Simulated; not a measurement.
# AlB2N3: one candidate of a structure search

The task: take a trial cell of AlB2N3 to zero force and stress.

Program: an electronic-structure code. Level of theory: DFT PBE, scalar-relativistic, plane waves, PAW. These are calculated values, not measurements.

## (1) The structure to begin with

Symmetry: P3m1, No. 156, trigonal system. Conventional cell: a = 2.605 Å, b = 2.605 Å, c = 10.534 Å, α = 90.00°, β = 90.00°, γ = 120.00°. Al (site symmetry 3m) is surrounded by 3 N at 1.50 Å. B (site symmetry 3m) is surrounded by 3 N at 1.50 Å. Around N (site symmetry 3m) lie 3 Al at 1.50 Å. N (site symmetry 3m) has 3 B at 1.50 Å as nearest neighbours.

Structure file:

```cif
data_structure
_symmetry_space_group_name_H-M 'P 1'
_symmetry_Int_Tables_number 1
_cell_length_a 2.6050
_cell_length_b 2.6050
_cell_length_c 10.5344
_cell_angle_alpha 90.000
_cell_angle_beta 90.000
_cell_angle_gamma 120.000
_cell_volume 61.91
loop_
_atom_site_label
_atom_site_type_symbol
_atom_site_fract_x
_atom_site_fract_y
_atom_site_fract_z
_atom_site_occupancy
Al1 Al 0.33333 0.66667 0.33300 1
B1 B 0.00000 0.00000 0.99967 1
B2 B 0.66667 0.33333 0.66634 1
N1 N 0.00000 0.00000 0.33276 1
N2 N 0.66667 0.33333 0.99943 1
N3 N 0.33333 0.66667 0.66610 1
```

The start is an ordering of an alloy on its end members' structure types: elements ordered on the sites of the BN type, B/Al on B (P3m1, No. 156).

## (2) Probe: one point on a coarse mesh

File input.yaml:

```yaml
crystal:
  lattice:
    - [2.60502371, 0.0, 0.0]
    - [-1.30251186, 2.25601671, 0.0]
    - [0.0, 0.0, 10.53443487]
  atoms:
    - { symbol: Al, position: [0.33333333, 0.66666667, 0.33300455] }
    - { symbol: B, position: [0.0, 0.0, 0.99967122] }
    - { symbol: B, position: [0.66666667, 0.33333333, 0.66633789] }
    - { symbol: "N", position: [0.0, 0.0, 0.33276179] }
    - { symbol: "N", position: [0.66666667, 0.33333333, 0.99942846] }
    - { symbol: "N", position: [0.33333333, 0.66666667, 0.66609513] }
basis:
  ecutwfc: 420
kpoints:
  mp_grid: { grid: [6, 6, 2] }
hamiltonian:
  xc: pbe
scf:
  occupations: { method: gaussian, width: 0.1 }
  lower_state_search: "off"
output:
  forces: true
  stress: true
  eigenvalues: true
```

Command:

```bash
$ dft run input.yaml --threads 1 --pin off --max-ram 2560MiB --backend cpu --events-out ev --progress --plain --runs-dir out
```

Standard output (excerpt; [...] marks lines left out):

```text
[...]
SCF converged after 7 iterations
Free energy (F): -2002.715923 eV
[...]
E sigma→0 (E₀):  -2002.715923 eV
Fermi energy:    6.608167 eV
[...]
--- Forces (eV/Å), atoms counted from 1 ---
  atom   1  Al     0.00000000     0.00000000     0.07961624
  atom   2  B      0.00000000    -0.00000000     0.02502944
  atom   3  B      0.00000000    -0.00000000    -0.03513885
  atom   4  N      0.00000000     0.00000000    -0.06143662
  atom   5  N     -0.00000000     0.00000000    -0.02732764
  atom   6  N     -0.00000000    -0.00000000     0.01948328
[...]
--- Stress (GPa, compression-positive) ---
       62.150405       0.000000       0.000000
        0.000000      62.150405       0.000000
        0.000000       0.000000       1.229204
  P = ⅓ Tr σ = 41.8433 GPa (418.433 kbar)
--- Band table (eV; the first three rows and the last of 14) ---
  k-point 0: bands = ["-13.0029", "-12.9025", "-10.3597", "-1.0693", "-0.5112", "1.5713", "2.5730", "2.5730", "2.5886", "2.5886", "4.9368", "4.9368", "8.5038", "11.7188", "11.9667", "14.6727", "14.6727"]
[...]
```

It took 1.4 s on 1 thread of Arm Neoverse V2, shared host; peak memory 0.29 GiB.

From the probe: pressure 41.8 GPa, largest force 0.08 eV/Å, gap on this mesh 3.34 eV. A guess like this is first relaxed loosely on the coarse mesh.

## (3) Rough relaxation on the coarse mesh

Changes to input.yaml since step 2:

```diff
@@ -25 +25,6 @@
   eigenvalues: true
+relax:
+  adjacent_minimum: "off"
+  f_tol: 0.04
+  max_steps: 70
+  cell: { stress_tol: 0.4 }
```

Command:

```bash
$ dft run input.yaml --threads 1 --pin off --max-ram 2560MiB --backend cpu --events-out ev --progress --plain --runs-dir out
```

Standard output:

```text
Warning: RAYON_NUM_THREADS=1 ignored (pool sized by the plan → 1); use --threads N
Engine: dft, aarch64-unknown-linux-gnu
Pseudopotentials: kind: paw
Pseudopotential: Al, paw, valence charge 3, recommended cutoff 420 eV (normal), Al.paw
Pseudopotential: B, paw, valence charge 3, recommended cutoff 420 eV (normal), B.paw
Pseudopotential: N, paw, valence charge 5, recommended cutoff 420 eV (normal), N.paw
Functional definition: PBE
  parameter kappa = 0.804
  parameter beta = 0.06672455060314922
  exchange = pbe_x(kappa = kappa, mu = beta*pi^2/3)
  correlation = pbe_c(beta = beta)
Crystal: 6 atoms, lattice volume = 61.911 Å³
Basis set: ecut = 420 eV, 1229 PW (Γ), exchange–correlation on 36×36×144 points (8 copies of the dense FFT grid, shifted against one another)
Bands: 18, of which v1, the nominal top of the filled ones, is band 12 counted from 1 (11 counted from 0)
Symmetry: 6 space group operations
Space group: P3m1 (ITA 156), of the structure as read, at distance tolerance 4.0e-5 Å
k-points: 14 of 72 (time reversal used)
Non-local potential: Al, projectors of the file, l = 0: 2, l = 1: 2, l = 2: 1
Non-local potential: B, projectors of the file, l = 0: 2, l = 1: 2, l = 2: 1
Non-local potential: N, projectors of the file, l = 0: 2, l = 1: 2, l = 2: 1
PAW form: soft (Blöchl's): semilocal exchange-correlation on the pseudo side does not see the compensation charge
PAW one-centre angular grid: Al, 110 points (default); XC on 64 Gauss nodes
PAW one-centre angular grid: B, 110 points (default); XC on 64 Gauss nodes
PAW one-centre angular grid: N, 110 points (default); XC on 64 Gauss nodes
Initial density: superposition of atomic densities (neutral atoms: chi_scale 0, normalization atom), corrected by the library's trained network
Initial wavefunctions: pseudopotential atomic-orbital guess
Functional: x = pbe(κ = 0.804, μ = 0.2195149727645171), c = pbe(β = 0.06672455060314922)
SCF iter   1: F=—  HF=-2002.722856 eV  |F-HF|=—  |Δ(HF+E_count)|=         —  Δρ=5.41e-3  dr2=2.26e-2  ethr=1.77e-3  ⟨swp⟩=6.1  Hψ=1446  notcnv=0  defer=1
preconditioner: auto → none  [insulator: Δε(μ)=3.787 eV  Ē_g=14.338 eV  σ=0.100 eV  W_gap=1.00  n_scr=6 (ndim 8)  ℏωp=23.1 eV  f_vac=0.013  D(μ)=0.00/eV (n_scr^D=0)  ε∞_Penn≈3.6]
SCF iter   2: F=—  HF=-2002.716247 eV  |F-HF|=—  |Δ(HF+E_count)|=   6.61e-3  Δρ=2.56e-3  dr2=3.70e-3  ethr=9.41e-5  ⟨swp⟩=2.1  Hψ=523  notcnv=0  defer=8
SCF iter   3: F=—  HF=-2002.715817 eV  |F-HF|=—  |Δ(HF+E_count)|=   4.30e-4  Δρ=1.15e-3  dr2=7.48e-4  ethr=1.54e-5  ⟨swp⟩=2.1  Hψ=371  notcnv=0  defer=8
SCF iter   4: F=—  HF=-2002.715789 eV  |F-HF|=—  |Δ(HF+E_count)|=   2.77e-5  Δρ=2.30e-4  dr2=2.73e-5  ethr=3.12e-6  ⟨swp⟩=2.1  Hψ=352  notcnv=0  defer=8
SCF iter   5: F=—  HF=-2002.715927 eV  |F-HF|=—  |Δ(HF+E_count)|=   1.38e-4  Δρ=1.26e-4  dr2=1.84e-5  ethr=1.14e-7  ⟨swp⟩=2.0  Hψ=381  notcnv=0  defer=8
SCF iter   6: F=—  HF=-2002.715923 eV  |F-HF|=—  |Δ(HF+E_count)|=   4.44e-6  Δρ=2.14e-5  dr2=1.68e-7  ethr=7.67e-8  ⟨swp⟩=2.4  Hψ=377  notcnv=0  defer=11
SCF iter   7: F=-2002.715923 eV  HF=-2002.715923 eV  |F-HF|=2.42e-8  |Δ(HF+E_count)|=   2.29e-7  Δρ=7.69e-6  dr2=5.23e-8  ethr=4.17e-10  ⟨swp⟩=9.4  Hψ=1244  notcnv=0
SCF 1 converged in 7 iterations: F = -2002.715923 eV  dr2 = 5.23e-8
relax step   1: F+E_penalty+E_count = -2002.71592271 eV  Δ(F+E_penalty+E_count) = +0.000e0 eV  max|allowed force component| = 7.958e-2 eV/Å  Δτ_max = 0.0000 Å  P = +41.843 GPa  Ω = 61.911 Å³  (7 SCF iters, dr2 threshold 1.00e-7 eV, accepted)
Crystal: 6 atoms, lattice volume = 67.696 Å³
Basis set: ecut = 420 eV, 1351 PW (Γ), exchange–correlation on 36×36×144 points (8 copies of the dense FFT grid, shifted against one another)
Initial density: handed on by an earlier stage of this run
Initial wavefunctions: those handed on with the density
SCF iter   1: F=—  HF=-2004.079202 eV  |F-HF|=—  |Δ(HF+E_count)|=         —  Δρ=3.38e-2  dr2=1.08e0  ethr=3.10e-3  ⟨swp⟩=6.1  Hψ=1292  notcnv=0
preconditioner: auto → none  [insulator: Δε(μ)=1.970 eV  Ē_g=13.343 eV  σ=0.100 eV  W_gap=1.00  n_scr=6 (ndim 8)  ℏωp=22.1 eV  f_vac=0.101  D(μ)=0.00/eV (n_scr^D=0)  ε∞_Penn≈3.7]
SCF iter   2: F=—  HF=-2003.829660 eV  |F-HF|=—  |Δ(HF+E_count)|=   2.50e-1  Δρ=1.41e-2  dr2=2.77e-1  ethr=3.10e-3  ⟨swp⟩=2.4  Hψ=561  notcnv=0  defer=21
SCF iter   3: F=—  HF=-2003.756061 eV  |F-HF|=—  |Δ(HF+E_count)|=   7.36e-2  Δρ=5.73e-3  dr2=1.55e-2  ethr=1.15e-3  ⟨swp⟩=2.2  Hψ=475  notcnv=0  defer=24
SCF iter   4: F=—  HF=-2003.754315 eV  |F-HF|=—  |Δ(HF+E_count)|=   1.75e-3  Δρ=2.08e-3  dr2=3.31e-3  ethr=6.47e-5  ⟨swp⟩=2.1  Hψ=456  notcnv=0  defer=24
SCF iter   5: F=—  HF=-2003.753921 eV  |F-HF|=—  |Δ(HF+E_count)|=   3.94e-4  Δρ=7.29e-4  dr2=1.55e-4  ethr=1.38e-5  ⟨swp⟩=2.2  Hψ=353  notcnv=0  defer=24
SCF iter   6: F=—  HF=-2003.754261 eV  |F-HF|=—  |Δ(HF+E_count)|=   3.40e-4  Δρ=2.25e-4  dr2=3.33e-5  ethr=6.47e-7  ⟨swp⟩=2.0  Hψ=350  notcnv=0  defer=24
SCF iter   7: F=—  HF=-2003.754259 eV  |F-HF|=—  |Δ(HF+E_count)|=   2.41e-6  Δρ=5.17e-5  dr2=2.80e-6  ethr=1.39e-7  ⟨swp⟩=2.0  Hψ=341  notcnv=0  defer=24
SCF iter   8: F=-2003.754259 eV  HF=-2003.754259 eV  |F-HF|=7.06e-8  |Δ(HF+E_count)|=   7.73e-8  Δρ=1.46e-5  dr2=9.83e-8  ethr=2.50e-9  ⟨swp⟩=10.4  Hψ=1298  notcnv=0
SCF 2 converged in 8 iterations: F = -2003.754259 eV  dr2 = 9.83e-8
relax step   2: F+E_penalty+E_count = -2003.75425892 eV  Δ(F+E_penalty+E_count) = -1.038e0 eV  max|allowed force component| = 7.478e-2 eV/Å  Δτ_max = 0.0908 Å  P = +17.334 GPa  Ω = 67.696 Å³  energy of the carried Pulay correction = -1.743e-2 eV  (8 SCF iters, dr2 threshold 6.00e-7 eV, accepted)
Crystal: 6 atoms, lattice volume = 71.188 Å³
Basis set: ecut = 420 eV, 1375 PW (Γ), exchange–correlation on 36×36×144 points (8 copies of the dense FFT grid, shifted against one another)
SCF iter   1: F=—  HF=-2004.553054 eV  |F-HF|=—  |Δ(HF+E_count)|=         —  Δρ=4.04e-2  dr2=1.81e0  ethr=3.10e-3  ⟨swp⟩=6.2  Hψ=1460  notcnv=0
preconditioner: auto → none  [insulator: Δε(μ)=2.672 eV  Ē_g=13.005 eV  σ=0.100 eV  W_gap=1.00  n_scr=6 (ndim 8)  ℏωp=21.6 eV  f_vac=0.083  D(μ)=0.00/eV (n_scr^D=0)  ε∞_Penn≈3.7]
SCF iter   2: F=—  HF=-2004.199195 eV  |F-HF|=—  |Δ(HF+E_count)|=   3.54e-1  Δρ=1.35e-2  dr2=6.63e-1  ethr=3.10e-3  ⟨swp⟩=2.7  Hψ=567  notcnv=0  defer=21
SCF iter   3: F=—  HF=-2004.036184 eV  |F-HF|=—  |Δ(HF+E_count)|=   1.63e-1  Δρ=8.93e-3  dr2=3.39e-2  ethr=2.76e-3  ⟨swp⟩=2.1  Hψ=461  notcnv=0  defer=22
SCF iter   4: F=—  HF=-2004.036818 eV  |F-HF|=—  |Δ(HF+E_count)|=   6.34e-4  Δρ=3.17e-3  dr2=5.12e-3  ethr=1.41e-4  ⟨swp⟩=2.0  Hψ=485  notcnv=0  defer=22
SCF iter   5: F=—  HF=-2004.036633 eV  |F-HF|=—  |Δ(HF+E_count)|=   1.84e-4  Δρ=1.21e-3  dr2=4.37e-4  ethr=2.13e-5  ⟨swp⟩=2.1  Hψ=379  notcnv=0  defer=22
SCF iter   6: F=—  HF=-2004.037262 eV  |F-HF|=—  |Δ(HF+E_count)|=   6.29e-4  Δρ=3.54e-4  dr2=7.54e-5  ethr=1.82e-6  ⟨swp⟩=2.4  Hψ=368  notcnv=0  defer=22
SCF iter   7: F=—  HF=-2004.037258 eV  |F-HF|=—  |Δ(HF+E_count)|=   4.43e-6  Δρ=9.48e-5  dr2=5.69e-6  ethr=3.14e-7  ⟨swp⟩=2.1  Hψ=363  notcnv=0  defer=22
SCF iter   8: F=-2004.037259 eV  HF=-2004.037259 eV  |F-HF|=1.12e-7  |Δ(HF+E_count)|=   1.39e-6  Δρ=2.22e-5  dr2=2.81e-7  ethr=2.50e-9  ⟨swp⟩=8.7  Hψ=1475  notcnv=0
SCF 3 converged in 8 iterations: F = -2004.037259 eV  dr2 = 2.81e-7
relax step   3: F+E_penalty+E_count = -2004.03725945 eV  Δ(F+E_penalty+E_count) = -2.830e-1 eV  max|allowed force component| = 2.803e-1 eV/Å  Δτ_max = 0.1984 Å  P = +2.717 GPa  Ω = 71.188 Å³  energy of the carried Pulay correction = -2.721e-2 eV  (8 SCF iters, dr2 threshold 6.00e-7 eV, accepted)
[... from here on, the SCF cycles and remarks between the steps are left out ...]
relax step   4: F+E_penalty+E_count = -2004.03542339 eV  Δ(F+E_penalty+E_count) = +1.836e-3 eV  max|allowed force component| = 5.382e-1 eV/Å  Δτ_max = 0.1952 Å  P = -0.670 GPa  Ω = 71.505 Å³  energy of the carried Pulay correction = -2.808e-2 eV  (8 SCF iters, dr2 threshold 6.00e-7 eV, rejected (line search))
relax step   5: F+E_penalty+E_count = -2004.06245122 eV  Δ(F+E_penalty+E_count) = -2.519e-2 eV  max|allowed force component| = 1.923e-1 eV/Å  Δτ_max = 0.0976 Å  P = -0.712 GPa  Ω = 71.003 Å³  energy of the carried Pulay correction = -2.671e-2 eV  (9 SCF iters, accepted)
relax step   6: F+E_penalty+E_count = -2004.07166206 eV  Δ(F+E_penalty+E_count) = -9.211e-3 eV  max|allowed force component| = 2.571e-1 eV/Å  Δτ_max = 0.0960 Å  P = -1.206 GPa  Ω = 70.586 Å³  energy of the carried Pulay correction = -2.556e-2 eV  (8 SCF iters, dr2 threshold 6.00e-7 eV, accepted)
relax step   7: F+E_penalty+E_count = -2004.08995134 eV  Δ(F+E_penalty+E_count) = -1.829e-2 eV  max|allowed force component| = 4.353e-1 eV/Å  Δτ_max = 0.1459 Å  P = -2.071 GPa  Ω = 69.713 Å³  energy of the carried Pulay correction = -2.314e-2 eV  (8 SCF iters, dr2 threshold 6.00e-7 eV, accepted)
relax step   8: F+E_penalty+E_count = -2004.12471527 eV  Δ(F+E_penalty+E_count) = -3.476e-2 eV  max|allowed force component| = 5.459e-1 eV/Å  Δτ_max = 0.1927 Å  P = -3.519 GPa  Ω = 68.495 Å³  energy of the carried Pulay correction = -1.971e-2 eV  (8 SCF iters, dr2 threshold 6.00e-7 eV, accepted)
relax step   9: F+E_penalty+E_count = -2004.16732194 eV  Δ(F+E_penalty+E_count) = -4.261e-2 eV  max|allowed force component| = 2.503e-1 eV/Å  Δτ_max = 0.1908 Å  P = -4.860 GPa  Ω = 67.233 Å³  energy of the carried Pulay correction = -1.609e-2 eV  (10 SCF iters, dr2 threshold 6.00e-7 eV, accepted)
relax step  10: F+E_penalty+E_count = -2004.28379602 eV  Δ(F+E_penalty+E_count) = -1.165e-1 eV  max|allowed force component| = 1.466e-1 eV/Å  Δτ_max = 0.2000 Å  P = -2.898 GPa  Ω = 67.633 Å³  energy of the carried Pulay correction = -1.724e-2 eV  (10 SCF iters, dr2 threshold 6.00e-7 eV, accepted)
relax step  11: F+E_penalty+E_count = -2004.31177397 eV  Δ(F+E_penalty+E_count) = -2.798e-2 eV  max|allowed force component| = 2.481e-1 eV/Å  Δτ_max = 0.0900 Å  P = +1.581 GPa  Ω = 64.464 Å³  energy of the carried Pulay correction = -7.888e-3 eV  (7 SCF iters, dr2 threshold 6.00e-7 eV, accepted)
relax step  12: F+E_penalty+E_count = -2004.32066530 eV  Δ(F+E_penalty+E_count) = -8.891e-3 eV  max|allowed force component| = 1.498e-1 eV/Å  Δτ_max = 0.0833 Å  P = +0.209 GPa  Ω = 64.547 Å³  energy of the carried Pulay correction = -8.138e-3 eV  (7 SCF iters, dr2 threshold 6.00e-7 eV, accepted)
relax step  13: F+E_penalty+E_count = -2004.32248979 eV  Δ(F+E_penalty+E_count) = -1.824e-3 eV  max|allowed force component| = 8.034e-2 eV/Å  Δτ_max = 0.0970 Å  P = -0.082 GPa  Ω = 64.859 Å³  energy of the carried Pulay correction = -9.079e-3 eV  (7 SCF iters, dr2 threshold 6.00e-7 eV, accepted)
relax step  14: F+E_penalty+E_count = -2004.32456657 eV  Δ(F+E_penalty+E_count) = -2.077e-3 eV  max|allowed force component| = 2.029e-2 eV/Å  Δτ_max = 0.0354 Å  P = +0.022 GPa  Ω = 64.509 Å³  energy of the carried Pulay correction = -8.025e-3 eV  (6 SCF iters, dr2 threshold 4.03e-7 eV, accepted)
relax step  15: F+E_penalty+E_count = -2004.34057404 eV  Δ(F+E_penalty+E_count) = -1.601e-2 eV  max|allowed force component| = 2.002e-2 eV/Å  Δτ_max = 0.0000 Å  P = +0.379 GPa  Ω = 64.509 Å³  stress off target by 6.00e-1 GPa  SCF on the basis re-selected at this cell (its energy is not comparable with the rows above)  (6 SCF iters)
relax step  16: F+E_penalty+E_count = -2004.34146516 eV  Δ(F+E_penalty+E_count) = -8.911e-4 eV  max|allowed force component| = 2.399e-2 eV/Å  Δτ_max = 0.0087 Å  P = -0.046 GPa  Ω = 64.334 Å³  energy of the carried Pulay correction = +5.375e-4 eV  (6 SCF iters, dr2 threshold 6.00e-7 eV, accepted)
iter 1 solved again at ethr=5.59e-8 eV; its pass at ethr=3.10e-3 eV (dr2=1.34e-5 eV) is discarded
SCF iter   1: F=—  HF=-2004.341109 eV  |F-HF|=—  |Δ(HF+E_count)|=         —  Δρ=3.09e-5  dr2=1.12e-7  ethr=5.59e-8  ⟨swp⟩=3.1  Hψ=2101  notcnv=0
preconditioner: auto → none  [insulator: Δε(μ)=1.036 eV  Ē_g=12.857 eV  σ=0.100 eV  W_gap=1.00  n_scr=6 (ndim 8)  ℏωp=22.7 eV  f_vac=0.003  D(μ)=0.00/eV (n_scr^D=0)  ε∞_Penn≈4.1]
SCF iter   2: F=—  HF=-2004.341112 eV  |F-HF|=—  |Δ(HF+E_count)|=   3.28e-6  Δρ=1.59e-5  dr2=2.84e-8  ethr=4.67e-10  ⟨swp⟩=2.0  Hψ=393  notcnv=0
iter 3 did not close the SCF: its close was put off for the readings that it lacked (scf_convergence_deferred on its scf_iter line)
SCF iter   3: F=-2004.341113 eV  HF=-2004.341113 eV  |F-HF|=1.68e-9  |Δ(HF+E_count)|=   1.92e-7  Δρ=1.93e-6  dr2=2.97e-9  ethr=1.18e-10  ⟨swp⟩=2.0  Hψ=402  notcnv=0
iter 4 did not close the SCF: its close was put off for the readings that it lacked (scf_convergence_deferred on its scf_iter line)
SCF iter   4: F=-2004.341113 eV  HF=-2004.341113 eV  |F-HF|=3.29e-10  |Δ(HF+E_count)|=  2.73e-11  Δρ=5.43e-7  dr2=4.69e-10  ethr=1.24e-11  ⟨swp⟩=2.0  Hψ=363  notcnv=0
iter 5 did not close the SCF: its close was put off for the readings that it lacked (scf_convergence_deferred on its scf_iter line)
SCF iter   5: F=-2004.341113 eV  HF=-2004.341113 eV  |F-HF|=9.09e-13  |Δ(HF+E_count)|=  7.37e-11  Δρ=3.19e-7  dr2=4.67e-11  ethr=1.96e-12  ⟨swp⟩=2.2  Hψ=349  notcnv=0
SCF iter   6: F=-2004.341113 eV  HF=-2004.341113 eV  |F-HF|=1.80e-11  |Δ(HF+E_count)|=  2.23e-11  Δρ=1.06e-7  dr2=2.41e-11  ethr=1.00e-12  ⟨swp⟩=2.0  Hψ=708  notcnv=0
SCF 17 converged in 6 iterations: F = -2004.341113 eV  dr2 = 2.41e-11
relax step  17: F+E_penalty+E_count = -2004.34111266 eV  Δ(F+E_penalty+E_count) = +3.525e-4 eV  max|allowed force component| = 2.403e-2 eV/Å  Δτ_max = 0.0000 Å  P = -0.047 GPa  Ω = 64.334 Å³  stress off target by 5.15e-2 GPa  SCF on the basis re-selected at this cell (its energy is not comparable with the rows above)  (6 SCF iters)
basis re-selected at this cell: Δ(F+E_penalty+E_count) = +3.525e-4 eV, ΔP = -0.000 GPa vs the last step (what re-selecting the basis moved, of the pressure what is left beyond the Pulay correction that the steps carried, after the strain that the cell walked since its last selection, with what the two solves' SCF thresholds leave and, on support functions, any second-order correction that the steps lacked; it is no measure of the basis error at this ecutwfc). This SCF's stress stands 5.15e-2 GPa from its target on what of the cell is left free (relax.cell.stress_tol is 4.00e-1 GPa) and its largest allowed force component is 2.40e-2 eV/Å (relax.f_tol is 4.00e-2 eV/Å): within both
SCF converged after 6 iterations
Free energy (F): -2004.341113 eV
Harris-Foulkes:  -2004.341113 eV  (|F-HF|=1.80e-11)
Internal energy: -2004.341113 eV  (E = F + TS)
E sigma→0 (E₀):  -2004.341113 eV
Fermi energy:    6.290277 eV
--- Per-component energies (eV) ---
  E_band       = -42.775463
  E_kinetic    = 512.273505
  E_local      = -948.717098  (includes V_loc(G=0)·N_el)
  E_nonlocal   = 172.021533
  E_hartree    = 310.580161
  E_xc         = -282.274010
  E_vxc        = -331.349930  (∫ρ·V_xc dr)
  E_paw        = -1008.285945  (= ΣΔE_a)
  E_vpaw       = -68.164062  (= ΣTr[D̂ρ^β])
  E_aug_tail   = 0.000293  (compensation charges beyond the density's cutoff)
  E_ewald      = -759.939552
  E_smearing   = -0.000000  (= −TS)
  E_closure    = -0.000000  (closes the sum)
  Σ components = -2004.341113   (vs F -2004.341113, Δ=0.00e0)
--- Forces (eV/Å), atoms counted from 1 ---
  atom   1  Al     0.00000000    -0.00000000    -0.00110480
  atom   2  B      0.00000000    -0.00000000     0.02403337
  atom   3  B      0.00000000    -0.00000000    -0.01234693
  atom   4  N     -0.00000000     0.00000000    -0.00240316
  atom   5  N     -0.00000000     0.00000000    -0.02064886
  atom   6  N     -0.00000000     0.00000000     0.01246264
  max |Σ_I F_I| component: 7.73e-6 eV/Å
--- Stress (GPa, compression-positive) ---
       -0.051476      -0.000000       0.000000
       -0.000000      -0.051476       0.000000
        0.000000       0.000000      -0.037053
  P = ⅓ Tr σ = -0.0467 GPa (-0.467 kbar)
--- Band table (eV; the first three rows and the last of 14) ---
  k-point 0: bands = ["-13.4715", "-11.7184", "-9.7898", "-1.6912", "0.1956", "1.3461", "1.3461", "1.9320", "3.0814", "3.0814", "5.7692", "5.7692", "6.8769", "10.5092", "11.6406", "12.6243", "12.6243", "13.1718"]
  k-point 1: bands = ["-13.4714", "-11.7192", "-9.7885", "-1.7627", "0.5697", "1.3461", "1.3461", "1.5162", "3.0814", "3.0814", "5.7690", "5.7690", "7.2516", "9.9323", "12.0329", "12.6242", "12.6242", "12.9669"]
  k-point 2: bands = ["-13.0358", "-11.2839", "-9.3221", "-1.1074", "-0.4566", "0.6508", "0.8038", "1.2934", "2.3863", "2.4264", "4.1179", "5.4921", "7.6450", "10.8009", "11.7129", "12.6649", "13.0766", "13.6324"]
  k-point 13: bands = ["-10.6333", "-8.8888", "-7.0165", "-3.9793", "-3.7825", "-2.2361", "-2.0432", "1.1475", "1.8610", "2.7791", "4.5190", "4.7648", "6.8375", "8.7368", "11.1445", "11.3782", "13.1106", "14.8914"]
--- Relaxed structure (15 steps of the walk, 14 accepted, 2 SCFs on fresh bases) ---
  F+E_penalty+E_count = -2004.34111266 eV   max|allowed force component| = 2.403e-2 eV/Å   (the final SCF, on the basis selected at the relaxed cell)
  cell:  # Å, volume = 64.3344 Å³
    - [2.71075063815519, 3.0039123636454205e-9, 1.2346461392985975e-20]
    - [-1.3553753216790594, 2.347578914465317, 1.2346461392976086e-20]
    - [4.9927757923944223e-20, 8.647741365347616e-20, 10.109584832497701]
  atoms:
    - { symbol: Al, position: [0.3333333333333333, 0.6666666666666666, 0.3621059460229072] }
    - { symbol: B, position: [-2.421548457977117e-19, -2.421548457982088e-19, 0.9980531227196182] }
    - { symbol: B, position: [0.6666666666666667, 0.3333333333333333, 0.6692644948905973] }
    - { symbol: N, position: [-3.843041167974325e-18, -3.8430411679727645e-18, 0.30708229371822177] }
    - { symbol: N, position: [0.6666666666666667, 0.3333333333333333, 0.994537311135711] }
    - { symbol: N, position: [0.3333333333333333, 0.6666666666666666, 0.6662558715129444] }
```

Run time: 30 s. Hardware: 1 thread of Arm Neoverse V2, shared host; peak memory 0.32 GiB.

Step by step:

| step | energy from step 1 (eV/cell) | largest force component (eV/Å) | pressure (GPa) | volume (Å³) |
| --- | --- | --- | --- | --- |
| 1 | 0.0000 | 0.0796 | 41.84 | 61.91 |
| 2 | -1.0383 | 0.0748 | 17.33 | 67.70 |
| 3 | -1.3213 | 0.2803 | 2.72 | 71.19 |
| 4 | -1.3195 | 0.5382 | -0.67 | 71.51 |
| 5 | -1.3465 | 0.1923 | -0.71 | 71.00 |
| 6 | -1.3557 | 0.2571 | -1.21 | 70.59 |
| 7 | -1.3740 | 0.4353 | -2.07 | 69.71 |
| 8 | -1.4088 | 0.5459 | -3.52 | 68.49 |
| 9 | -1.4514 | 0.2503 | -4.86 | 67.23 |
| 10 | -1.5679 | 0.1466 | -2.90 | 67.63 |
| 11 | -1.5959 | 0.2481 | 1.58 | 64.46 |
| 12 | -1.6047 | 0.1498 | 0.21 | 64.55 |
| 13 | -1.6066 | 0.0803 | -0.08 | 64.86 |
| 14 | -1.6086 | 0.0203 | 0.02 | 64.51 |
| 15 | -1.6247 | 0.0200 | 0.38 | 64.51 |
| 16 | -1.6255 | 0.0240 | -0.05 | 64.33 |
| 17 | -1.6252 | 0.0240 | -0.05 | 64.33 |

Step 1 is the start. Steps 15, 17 each repeat the geometry before them on a plane-wave basis chosen anew, so the energy can jump there without any move. Step 4 was tried and not accepted.

|  | before | after | change |
| --- | --- | --- | --- |
| a (Å) | 2.605 | 2.711 | +4.1 % |
| b (Å) | 2.605 | 2.711 | +4.1 % |
| c (Å) | 10.534 | 10.110 | -4.0 % |
| volume (Å³/atom) | 10.32 | 10.72 | +3.9 % |
| shortest distance (Å) | 1.504 | 1.565 | +4.1 % |
| space group (0.01 Å) | P3m1 | P3m1 | same |

The run keeps the 6 symmetry operations of the start, so it could not have lowered the symmetry.

(Continued in part 2 of 2.)
